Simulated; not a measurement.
# CaGaAs: one candidate of a structure search, part 2 of 2

The task: take a trial cell of CaGaAs to zero force and stress.

DFT PBE, scalar-relativistic, plane waves, PAW. Earlier steps stand in the parts before.

### 4 Final relaxation

The end of the coarse run is made exact in the group found at a tolerance of 0.06 Å and reduced to its primitive cell.

The input, input.yaml:

```yaml
crystal:
  lattice:
    - [4.1793176288, 0.0, 0.0]
    - [0.0, 4.1793176288, 0.0]
    - [0.0, 0.0, 8.1652598507]
  atoms:
    - { symbol: Ca, position: [0.5, 0.0, 0.1598519705] }
    - { symbol: Ca, position: [0.0, 0.5, 0.8401480295] }
    - { symbol: Ga, position: [0.0, 0.0, 0.5] }
    - { symbol: Ga, position: [0.5, 0.5, 0.5] }
    - { symbol: As, position: [0.5, 0.0, 0.7868231038] }
    - { symbol: As, position: [0.0, 0.5, 0.2131768962] }
basis:
  ecutwfc: 420
kpoints:
  mp_grid: { grid: [10, 10, 6] }
hamiltonian:
  xc: pbe
scf:
  occupations: { method: gaussian, width: 0.1 }
output:
  forces: true
  stress: true
  eigenvalues: true
  write_density: true
  write_potential: true
  elf: true
  volumetric_format: npy
relax:
  adjacent_minimum: "off"
  f_tol: 0.01
  max_steps: 80
  cell: { stress_tol: 0.05 }
```

On the command line:

```sh
$ dft run input.yaml --threads 1 --pin off --max-ram 2048MiB --backend cpu --events-out ev --progress --plain --runs-dir out
```

The log of the run:

```text
Warning: RAYON_NUM_THREADS=1 ignored (pool sized by the plan → 1); use --threads N
Engine: dft, aarch64-unknown-linux-gnu
Pseudopotentials: kind: paw
Pseudopotential: Ca, paw, valence charge 10, recommended cutoff 420 eV (normal), Ca.paw
Pseudopotential: Ga, paw, valence charge 13, recommended cutoff 420 eV (normal), Ga.paw
Pseudopotential: As, paw, valence charge 15, recommended cutoff 420 eV (normal), As.paw
Functional definition: PBE
  parameter kappa = 0.804
  parameter beta = 0.06672455060314922
  exchange = pbe_x(kappa = kappa, mu = beta*pi^2/3)
  correlation = pbe_c(beta = beta)
Crystal: 6 atoms, lattice volume = 142.620 Å³
Basis set: ecut = 420 eV, 2755 PW (Γ), exchange–correlation on 60×60×120 points (8 copies of the dense FFT grid, shifted against one another)
Bands: 46, of which v1, the nominal top of the filled ones, is band 38 counted from 1 (37 counted from 0)
Symmetry: 16 space group operations
Space group: P4/nmm (ITA 129), of the structure as read, at distance tolerance 5.2e-5 Å
k-points: 84 of 600
Non-local potential: Ca, projectors of the file, l = 0: 3, l = 1: 2, l = 2: 2
Non-local potential: Ga, projectors of the file, l = 0: 2, l = 1: 2, l = 2: 3, l = 3: 1
Non-local potential: As, projectors of the file, l = 0: 2, l = 1: 2, l = 2: 3, l = 3: 1
PAW form: soft (Blöchl's): semilocal exchange-correlation on the pseudo side does not see the compensation charge
PAW one-centre angular grid: Ca, 110 points (default); XC on 64 Gauss nodes
PAW one-centre angular grid: Ga, 590 points (default); XC on 64 Gauss nodes
PAW one-centre angular grid: As, 590 points (default); XC on 64 Gauss nodes
Initial density: superposition of atomic densities (neutral atoms: chi_scale 0, normalization atom), corrected by the library's trained network
Initial wavefunctions: pseudopotential atomic-orbital guess
Functional: x = pbe(κ = 0.804, μ = 0.2195149727645171), c = pbe(β = 0.06672455060314922)
SCF iter   1: F=—  HF=-20915.372484 eV  |F-HF|=—  |Δ(HF+E_count)|=         —  Δρ=1.98e-3  dr2=1.04e-2  ethr=1.77e-3  ⟨swp⟩=9.4  Hψ=16897  notcnv=0  defer=2
preconditioner: auto → Kerker (q_TF=auto, 2.457 Å⁻¹)  [metal: Δε(μ)=0.010 eV  Ē_g=14.986 eV  σ=0.100 eV  W_gap=0.06  n_scr=38 (ndim 8)  ℏωp=22.4 eV  f_vac=0.000  D(μ)=4.09/eV (n_scr^D=36)]
SCF iter   2: F=—  HF=-20915.373520 eV  |F-HF|=—  |Δ(HF+E_count)|=   1.04e-3  Δρ=1.31e-3  dr2=3.62e-3  ethr=1.37e-5  ⟨swp⟩=2.0  Hψ=4973  notcnv=0  defer=4
SCF iter   3: F=—  HF=-20915.373568 eV  |F-HF|=—  |Δ(HF+E_count)|=   4.81e-5  Δρ=4.47e-4  dr2=3.69e-4  ethr=4.76e-6  ⟨swp⟩=2.0  Hψ=4482  notcnv=0  defer=4
SCF iter   4: F=—  HF=-20915.373676 eV  |F-HF|=—  |Δ(HF+E_count)|=   1.07e-4  Δρ=2.31e-4  dr2=1.12e-4  ethr=4.85e-7  ⟨swp⟩=2.0  Hψ=5321  notcnv=0  defer=4
SCF iter   5: F=—  HF=-20915.373643 eV  |F-HF|=—  |Δ(HF+E_count)|=   3.22e-5  Δρ=9.37e-5  dr2=2.78e-5  ethr=1.48e-7  ⟨swp⟩=2.0  Hψ=5279  notcnv=0  defer=4
SCF iter   6: F=—  HF=-20915.373642 eV  |F-HF|=—  |Δ(HF+E_count)|=   9.88e-7  Δρ=3.38e-5  dr2=6.16e-6  ethr=3.66e-8  ⟨swp⟩=2.0  Hψ=5318  notcnv=0  defer=4
SCF iter   7: F=—  HF=-20915.373642 eV  |F-HF|=—  |Δ(HF+E_count)|=   1.36e-7  Δρ=9.95e-6  dr2=6.30e-7  ethr=8.11e-9  ⟨swp⟩=2.0  Hψ=4138  notcnv=0  defer=4
SCF iter   8: F=—  HF=-20915.373642 eV  |F-HF|=—  |Δ(HF+E_count)|=   4.25e-8  Δρ=5.05e-6  dr2=1.77e-7  ethr=8.29e-10  ⟨swp⟩=2.0  Hψ=6374  notcnv=0  defer=4
SCF iter   9: F=-20915.373642 eV  HF=-20915.373642 eV  |F-HF|=3.03e-8  |Δ(HF+E_count)|=   3.69e-8  Δρ=2.15e-6  dr2=3.77e-8  ethr=1.32e-10  ⟨swp⟩=12.8  Hψ=24166  notcnv=0
SCF 1 converged in 9 iterations: F = -20915.373642 eV  dr2 = 3.77e-8
relax step   1: F+E_penalty+E_count = -20915.37364219 eV  Δ(F+E_penalty+E_count) = +0.000e0 eV  max|allowed force component| = 1.828e-2 eV/Å  Δτ_max = 0.0000 Å  P = -0.053 GPa  Ω = 142.620 Å³  (9 SCF iters, dr2 threshold 1.00e-7 eV, accepted)
Crystal: 6 atoms, lattice volume = 142.497 Å³
Basis set: ecut = 420 eV, 2763 PW (Γ), exchange–correlation on 60×60×120 points (8 copies of the dense FFT grid, shifted against one another)
Initial density: handed on by an earlier stage of this run
Initial wavefunctions: those handed on with the density
iter 1 solved again at ethr=9.90e-7 eV; its pass at ethr=3.10e-3 eV (dr2=7.52e-4 eV) is discarded
SCF iter   1: F=—  HF=-20915.377506 eV  |F-HF|=—  |Δ(HF+E_count)|=         —  Δρ=5.27e-4  dr2=8.02e-4  ethr=9.90e-7  ⟨swp⟩=2.0  Hψ=18524  notcnv=0
preconditioner: auto → Kerker (q_TF=auto, 2.457 Å⁻¹)  [metal: Δε(μ)=0.019 eV  Ē_g=14.999 eV  σ=0.100 eV  W_gap=0.11  n_scr=38 (ndim 8)  ℏωp=22.4 eV  f_vac=0.000  D(μ)=3.98/eV (n_scr^D=28)]
SCF iter   2: F=—  HF=-20915.377387 eV  |F-HF|=—  |Δ(HF+E_count)|=   1.20e-4  Δρ=3.55e-4  dr2=4.03e-4  ethr=9.90e-7  ⟨swp⟩=1.0  Hψ=3864  notcnv=0
SCF iter   3: F=—  HF=-20915.377292 eV  |F-HF|=—  |Δ(HF+E_count)|=   9.48e-5  Δρ=1.14e-4  dr2=2.14e-5  ethr=5.30e-7  ⟨swp⟩=2.8  Hψ=6755  notcnv=0
SCF iter   4: F=—  HF=-20915.377281 eV  |F-HF|=—  |Δ(HF+E_count)|=   1.04e-5  Δρ=5.35e-5  dr2=8.36e-6  ethr=2.81e-8  ⟨swp⟩=2.0  Hψ=5431  notcnv=0
SCF iter   5: F=—  HF=-20915.377281 eV  |F-HF|=—  |Δ(HF+E_count)|=   4.42e-8  Δρ=1.62e-5  dr2=9.67e-7  ethr=1.10e-8  ⟨swp⟩=1.9  Hψ=4162  notcnv=0
SCF iter   6: F=-20915.377281 eV  HF=-20915.377281 eV  |F-HF|=3.42e-8  |Δ(HF+E_count)|=   1.12e-8  Δρ=4.53e-6  dr2=7.92e-8  ethr=7.89e-10  ⟨swp⟩=9.5  Hψ=25675  notcnv=0
SCF 2 converged in 6 iterations: F = -20915.377281 eV  dr2 = 7.92e-8
relax step   2: F+E_penalty+E_count = -20915.37728139 eV  Δ(F+E_penalty+E_count) = -3.639e-3 eV  max|allowed force component| = 4.764e-3 eV/Å  Δτ_max = 0.0024 Å  P = -0.031 GPa  Ω = 142.497 Å³  energy of the carried Pulay correction = +1.545e-5 eV  (6 SCF iters, dr2 threshold 6.00e-7 eV, accepted)
Crystal: 6 atoms, lattice volume = 142.199 Å³
iter 1 solved again at ethr=7.46e-6 eV; its pass at ethr=3.10e-3 eV (dr2=5.67e-3 eV) is discarded
SCF iter   1: F=—  HF=-20915.378757 eV  |F-HF|=—  |Δ(HF+E_count)|=         —  Δρ=9.32e-4  dr2=6.46e-3  ethr=7.46e-6  ⟨swp⟩=2.7  Hψ=18260  notcnv=0
preconditioner: auto → Kerker (q_TF=auto, 2.458 Å⁻¹)  [metal: Δε(μ)=0.019 eV  Ē_g=15.001 eV  σ=0.100 eV  W_gap=0.11  n_scr=38 (ndim 8)  ℏωp=22.5 eV  f_vac=0.000  D(μ)=3.70/eV (n_scr^D=28)]
SCF iter   2: F=—  HF=-20915.378182 eV  |F-HF|=—  |Δ(HF+E_count)|=   5.75e-4  Δρ=5.43e-4  dr2=2.51e-3  ethr=7.46e-6  ⟨swp⟩=1.0  Hψ=3864  notcnv=0
SCF iter   3: F=—  HF=-20915.377858 eV  |F-HF|=—  |Δ(HF+E_count)|=   3.24e-4  Δρ=2.09e-4  dr2=1.87e-4  ethr=3.30e-6  ⟨swp⟩=2.2  Hψ=4681  notcnv=0
SCF iter   4: F=—  HF=-20915.377802 eV  |F-HF|=—  |Δ(HF+E_count)|=   5.53e-5  Δρ=7.67e-5  dr2=2.46e-5  ethr=2.46e-7  ⟨swp⟩=2.0  Hψ=6550  notcnv=0
SCF iter   5: F=—  HF=-20915.377798 eV  |F-HF|=—  |Δ(HF+E_count)|=   4.29e-6  Δρ=3.93e-5  dr2=2.86e-6  ethr=3.24e-8  ⟨swp⟩=2.0  Hψ=5555  notcnv=0
SCF iter   6: F=—  HF=-20915.377799 eV  |F-HF|=—  |Δ(HF+E_count)|=   6.16e-7  Δρ=1.36e-5  dr2=4.50e-7  ethr=3.76e-9  ⟨swp⟩=2.9  Hψ=6357  notcnv=0
SCF iter   7: F=—  HF=-20915.377799 eV  |F-HF|=—  |Δ(HF+E_count)|=   2.81e-8  Δρ=6.09e-6  dr2=1.02e-7  ethr=1.32e-10  ⟨swp⟩=10.0  Hψ=27604  notcnv=0
SCF iter   8: F=-20915.377799 eV  HF=-20915.377799 eV  |F-HF|=7.28e-11  |Δ(HF+E_count)|=   1.40e-8  Δρ=2.36e-6  dr2=1.21e-8  ethr=1.32e-10  ⟨swp⟩=7.5  Hψ=23000  notcnv=0
SCF 3 converged in 8 iterations: F = -20915.377799 eV  dr2 = 1.21e-8
relax step   3: F+E_penalty+E_count = -20915.37779857 eV  Δ(F+E_penalty+E_count) = -5.172e-4 eV  max|allowed force component| = 2.829e-2 eV/Å  Δτ_max = 0.0109 Å  P = +0.067 GPa  Ω = 142.199 Å³  energy of the carried Pulay correction = +5.285e-5 eV  (8 SCF iters, dr2 threshold 1.00e-7 eV, accepted)
[... 11 lines left out ...]
relax step   4: F+E_penalty+E_count = -20915.37803190 eV  Δ(F+E_penalty+E_count) = -2.333e-4 eV  max|allowed force component| = 1.058e-2 eV/Å  Δτ_max = 0.0094 Å  P = -0.023 GPa  Ω = 142.490 Å³  energy of the carried Pulay correction = +1.628e-5 eV  (7 SCF iters, dr2 threshold 5.00e-8 eV, accepted)
[... 11 lines left out ...]
relax step   5: F+E_penalty+E_count = -20915.37810346 eV  Δ(F+E_penalty+E_count) = -7.156e-5 eV  max|allowed force component| = 9.615e-4 eV/Å  Δτ_max = 0.0022 Å  P = -0.003 GPa  Ω = 142.418 Å³  energy of the carried Pulay correction = +2.535e-5 eV  (7 SCF iters, dr2 threshold 9.46e-9 eV, accepted)
Initial wavefunctions: pseudopotential atomic-orbital guess (no wavefunctions were taken with the density)
iter 1 solved again at ethr=1.58e-6 eV; its pass at ethr=3.10e-3 eV (dr2=1.20e-3 eV) is discarded
SCF iter   1: F=—  HF=-20915.377696 eV  |F-HF|=—  |Δ(HF+E_count)|=         —  Δρ=1.62e-4  dr2=7.96e-7  ethr=1.58e-6  ⟨swp⟩=2.5  Hψ=24068  notcnv=0
eigensolver tolerance schedule: the retry pair's looser diagonalisation over-reported the residual by 1509.25 of it (diagonalisation noise at 3.35 of the residual, at the tolerance the schedule requests for it); recorded, not acted on — ethr = c·dr2/N_el stays at c = 1.0e-1
preconditioner: auto → Kerker (q_TF=auto, 2.457 Å⁻¹)  [metal: Δε(μ)=0.019 eV  Ē_g=15.006 eV  σ=0.100 eV  W_gap=0.11  n_scr=38 (ndim 8)  ℏωp=22.4 eV  f_vac=0.000  D(μ)=3.81/eV (n_scr^D=28)]
SCF iter   2: F=—  HF=-20915.377990 eV  |F-HF|=—  |Δ(HF+E_count)|=   2.94e-4  Δρ=8.21e-5  dr2=2.05e-7  ethr=1.05e-9  ⟨swp⟩=2.5  Hψ=7071  notcnv=0
SCF iter   3: F=—  HF=-20915.378086 eV  |F-HF|=—  |Δ(HF+E_count)|=   9.62e-5  Δρ=2.27e-6  dr2=3.15e-9  ethr=2.70e-10  ⟨swp⟩=2.0  Hψ=5845  notcnv=0
SCF iter   4: F=—  HF=-20915.378086 eV  |F-HF|=—  |Δ(HF+E_count)|=   4.76e-8  Δρ=8.23e-7  dr2=2.41e-9  ethr=4.15e-12  ⟨swp⟩=2.0  Hψ=5542  notcnv=0
SCF iter   5: F=—  HF=-20915.378086 eV  |F-HF|=—  |Δ(HF+E_count)|=  5.31e-10  Δρ=4.33e-7  dr2=1.08e-9  ethr=3.17e-12  ⟨swp⟩=2.0  Hψ=4469  notcnv=0
SCF iter   6: F=—  HF=-20915.378086 eV  |F-HF|=—  |Δ(HF+E_count)|=  1.16e-10  Δρ=1.95e-7  dr2=1.74e-10  ethr=1.42e-12  ⟨swp⟩=2.0  Hψ=4134  notcnv=0
SCF iter   7: F=-20915.378086 eV  HF=-20915.378086 eV  |F-HF|=2.18e-11  |Δ(HF+E_count)|=  1.09e-11  Δρ=1.02e-7  dr2=2.87e-11  ethr=1.00e-12  ⟨swp⟩=6.2  Hψ=17044  notcnv=0
SCF 6 converged in 7 iterations: F = -20915.378086 eV  dr2 = 2.87e-11
relax step   6: F+E_penalty+E_count = -20915.37808625 eV  Δ(F+E_penalty+E_count) = +1.721e-5 eV  max|allowed force component| = 9.946e-4 eV/Å  Δτ_max = 0.0000 Å  P = -0.003 GPa  Ω = 142.418 Å³  stress off target by 4.74e-3 GPa  SCF on the basis re-selected at this cell (its energy is not comparable with the rows above)  (7 SCF iters)
basis re-selected at this cell: Δ(F+E_penalty+E_count) = +1.721e-5 eV, ΔP = +0.000 GPa vs the last step (what re-selecting the basis moved, of the pressure what is left beyond the Pulay correction that the steps carried, after the strain that the cell walked since its last selection, with what the two solves' SCF thresholds leave and, on support functions, any second-order correction that the steps lacked; it is no measure of the basis error at this ecutwfc). This SCF's stress stands 4.74e-3 GPa from its target on what of the cell is left free (relax.cell.stress_tol is 5.00e-2 GPa) and its largest allowed force component is 9.95e-4 eV/Å (relax.f_tol is 1.00e-2 eV/Å): within both
SCF converged after 7 iterations
Free energy (F): -20915.378086 eV
Harris-Foulkes:  -20915.378086 eV  (|F-HF|=2.18e-11)
Internal energy: -20915.359033 eV  (E = F + TS)
E sigma→0 (E₀):  -20915.368560 eV
Entropy (-TS):   -0.019053 eV (-3.176 meV/atom)
Fermi energy:    8.279640 eV
--- Per-component energies (eV) ---
  E_band       = -856.797070
  E_kinetic    = 991.791069
  E_local      = -9029.783575  (includes V_loc(G=0)·N_el)
  E_nonlocal   = -371.075333
  E_hartree    = 4321.774378
  E_xc         = -572.393828
  E_vxc        = -617.924814  (∫ρ·V_xc dr)
  E_paw        = -9356.319656  (= ΣΔE_a)
  E_vpaw       = -473.353119  (= ΣTr[D̂ρ^β])
  E_aug_tail   = -0.000209  (compensation charges beyond the density's cutoff)
  E_ewald      = -6899.351878
  E_smearing   = -0.019053  (= −TS)
  E_closure    = 0.000000  (closes the sum)
  Σ components = -20915.378086   (vs F -20915.378086, Δ=0.00e0)
--- Forces (eV/Å), atoms counted from 1 ---
  atom   1  Ca     0.00000000    -0.00000000    -0.00042995
  atom   2  Ca    -0.00000000     0.00000000     0.00042995
  atom   3  Ga     0.00000000    -0.00000000    -0.00000000
  atom   4  Ga    -0.00000000     0.00000000     0.00000000
  atom   5  As    -0.00000000     0.00000000    -0.00099455
  atom   6  As     0.00000000    -0.00000000     0.00099455
  max |Σ_I F_I| component: 2.17e-19 eV/Å
--- Stress (GPa, compression-positive) ---
       -0.002527      -0.000000      -0.000000
       -0.000000      -0.002527       0.000000
       -0.000000       0.000000      -0.004736
  P = ⅓ Tr σ = -0.0033 GPa (-0.033 kbar)
--- Band table (eV; the first three rows and the last of 84) ---
  k-point 0: bands = ["-32.1844", "-32.1755", "-26.2950", "-26.2946", "-26.2759", "-26.2759", "-26.2757", "-26.2757", "-26.2416", "-26.2416", "-26.2330", "-26.2330", "-13.3058", "-13.2505", "-13.1990", "-13.1990", "-13.1678", "-13.1678", "-6.6200", "-6.5453", "-6.5144", "-6.4721", "-6.4721", "-6.3808", "-6.3808", "-6.3662", "-6.3358", "-6.2499", "-2.4898", "-1.7454", "0.8694", "5.8726", "6.8689", "7.0688", "7.0688", "7.0987", "8.1494", "8.1494", "9.6338", "9.6338", "9.9066", "10.1870", "10.1930", "12.0019", "12.2842", "12.3439"]
  k-point 1: bands = ["-32.1844", "-32.1755", "-26.2950", "-26.2946", "-26.2759", "-26.2759", "-26.2757", "-26.2757", "-26.2416", "-26.2416", "-26.2330", "-26.2330", "-13.3055", "-13.2508", "-13.1990", "-13.1990", "-13.1678", "-13.1678", "-6.6200", "-6.5453", "-6.5144", "-6.4721", "-6.4721", "-6.3808", "-6.3808", "-6.3662", "-6.3358", "-6.2499", "-2.4547", "-1.7992", "0.9012", "5.6767", "6.8777", "7.0689", "7.0689", "7.4358", "8.1136", "8.1136", "9.6065", "9.7499", "9.7499", "10.0944", "10.5726", "12.0052", "12.1261", "12.1261"]
  k-point 2: bands = ["-32.1844", "-32.1755", "-26.2950", "-26.2946", "-26.2759", "-26.2759", "-26.2757", "-26.2757", "-26.2416", "-26.2416", "-26.2330", "-26.2330", "-13.3049", "-13.2514", "-13.1990", "-13.1990", "-13.1678", "-13.1678", "-6.6200", "-6.5452", "-6.5143", "-6.4721", "-6.4721", "-6.3808", "-6.3808", "-6.3662", "-6.3358", "-6.2499", "-2.3622", "-1.9278", "0.9643", "5.4056", "6.8959", "7.0691", "7.0691", "8.0505", "8.0505", "8.1332", "9.3372", "9.6731", "10.0150", "10.0150", "11.0521", "11.7194", "11.7194", "12.0117"]
  k-point 83: bands = ["-32.1752", "-32.1752", "-26.2946", "-26.2946", "-26.2761", "-26.2761", "-26.2759", "-26.2759", "-26.2412", "-26.2412", "-26.2317", "-26.2317", "-13.2672", "-13.2672", "-13.2520", "-13.2520", "-13.2063", "-13.2063", "-6.5428", "-6.5428", "-6.4981", "-6.4981", "-6.4146", "-6.4146", "-6.3711", "-6.3711", "-6.3439", "-6.3439", "-1.2774", "-1.2774", "2.9836", "2.9836", "5.1108", "5.1108", "5.6108", "5.6108", "7.8518", "7.8518", "8.7719", "8.7719", "9.1647", "9.1647", "12.3561", "12.3561", "12.8692", "12.8692"]
--- Relaxed structure (5 steps of the walk, 5 accepted, 1 SCFs on fresh bases) ---
  F+E_penalty+E_count = -20915.37808625 eV   max|allowed force component| = 9.946e-4 eV/Å   (the final SCF, on the basis selected at the relaxed cell)
  cell:  # Å, volume = 142.4179 Å³
    - [4.152668100025741, -2.310877199300874e-34, 9.82123654502161e-34]
    - [-1.155438599650437e-33, 4.152668100025741, 5.969766098193924e-34]
    - [1.8435572141488426e-33, 1.1663313432735865e-33, 8.258673077339871]
  atoms:
    - { symbol: Ca, position: [0.5, 1.2288640493944145e-34, 0.15971820262672543] }
    - { symbol: Ca, position: [1.248063626541172e-34, 0.5, 0.8402817973732746] }
    - { symbol: Ga, position: [7.12357163406338e-34, -6.144320246972069e-35, 0.49999999999999994] }
    - { symbol: Ga, position: [0.5, 0.5, 0.49999999999999994] }
    - { symbol: As, position: [0.5, -6.144320246972065e-35, 0.7871639258450185] }
    - { symbol: As, position: [2.1121161744127758e-35, 0.5, 0.2128360741549814] }
```

It took 4 min on 1 thread of Arm Neoverse V2, shared host; peak memory 0.67 GiB.

Step by step:

```csv
step,E - E(step 1) (eV/cell),largest force component (eV/Å),pressure (GPa),volume (Å³)
1,0.0000,0.0183,-0.05,142.62
2,-0.0036,0.0048,-0.03,142.50
3,-0.0042,0.0283,0.07,142.20
4,-0.0044,0.0106,-0.02,142.49
5,-0.0045,0.0010,0.00,142.42
6,-0.0044,0.0010,0.00,142.42
```

Step 1 is the start. Step 6 repeats the geometry before it on a plane-wave basis chosen anew for that cell, so its energy need not be comparable with the rows above.

|  | before | after | change |
| --- | --- | --- | --- |
| a (Å) | 4.179 | 4.153 | -0.6 % |
| b (Å) | 4.179 | 4.153 | -0.6 % |
| c (Å) | 8.165 | 8.259 | +1.1 % |
| volume (Å³/atom) | 23.77 | 23.74 | -0.1 % |
| shortest distance (Å) | 2.955 | 2.936 | -0.6 % |
| space group (0.01 Å) | P4/nmm | P4/nmm | same |

Forces and stress were held to the start's 16 operations: a distortion of lower symmetry was not tested.

Density in a lattice plane of the grid's cell (edges 4.15 and 8.26 Å, at 0.000 of the third edge), which holds Ca and Ga and As.

Values in e/Å³, 12 rows by 6 columns:
```
 0.05  0.09  0.25  0.41  0.25  0.09
 0.06  0.17  1.00 11.36  1.00  0.17
 0.07  0.18  1.19 16.56  1.19  0.18
 0.14  0.14  0.27  0.43  0.27  0.14
 1.43  0.37  0.12  0.09  0.12  0.37
52.03  1.40  0.13  0.09  0.13  1.40
 1.43  0.36  0.09  0.05  0.09  0.36
 0.14  0.09  0.05  0.05  0.05  0.09
 0.07  0.07  0.34  1.54  0.34  0.07
 0.06  0.08  1.83  6.79  1.83  0.08
 0.05  0.05  0.52  2.44  0.52  0.05
 0.04  0.04  0.08  0.13  0.08  0.04
```
Columns run along the first of these edges and rows up along the second, over one cell in 6 and 12 even steps from the bottom left corner. Atoms in the plane (fractional): Ca at (0.50, 0.16), Ga at (0.00, 0.50), As at (0.50, 0.79).

ELF in the same plane.

Ten even steps from '0' (0.04) to '9' (0.85):
```
113567776531
125787778752
137875457873
137872227873
136873237863
124776667742
333456665433
333322222333
012321012321
502331013320
013331113331
333321112333
332100000123
111001210011
110038983001
110199999101
100399899300
100189998100
100014641000
111100000111
```
Columns run along the first of these edges and rows up along the second, over one cell in 12 and 20 even steps from the bottom left corner. Atoms in the plane (fractional): Ca at (0.50, 0.16), Ga at (0.00, 0.50), As at (0.50, 0.79).

Both are smooth fields of the valence electrons: close to the nuclei they are not physical.

The highest ELF values outside the cores: 0.73 on the As–Ca line, 1.2 Å from As.

### 5 What came out

This closing draws on all 2 parts. Changes of volume or cell count from the first structure of part 1.

```
                              quantity                                                                      value
symmetry at the end (tolerance 0.05 Å)                                               space group P4/nmm (No. 129)
                     conventional cell  a = 4.153 Å, b = 4.153 Å, c = 8.259 Å, α = 90.00°, β = 90.00°, γ = 90.00°
                                volume                                                              23.74 Å³/atom
              energy over the elements                                                              -0.56 eV/atom
                       gap on the mesh                                                               none (metal)
```

**Reading.** The space group P4/nmm (No. 129) is kept, and the volume per atom grows by 18.3 % from the first guess. It lies below the elements, which doesn't yet make it stable: competing phases were not computed in this session. No finished test with a distortion of lower symmetry is shown, so the end may be a saddle point.
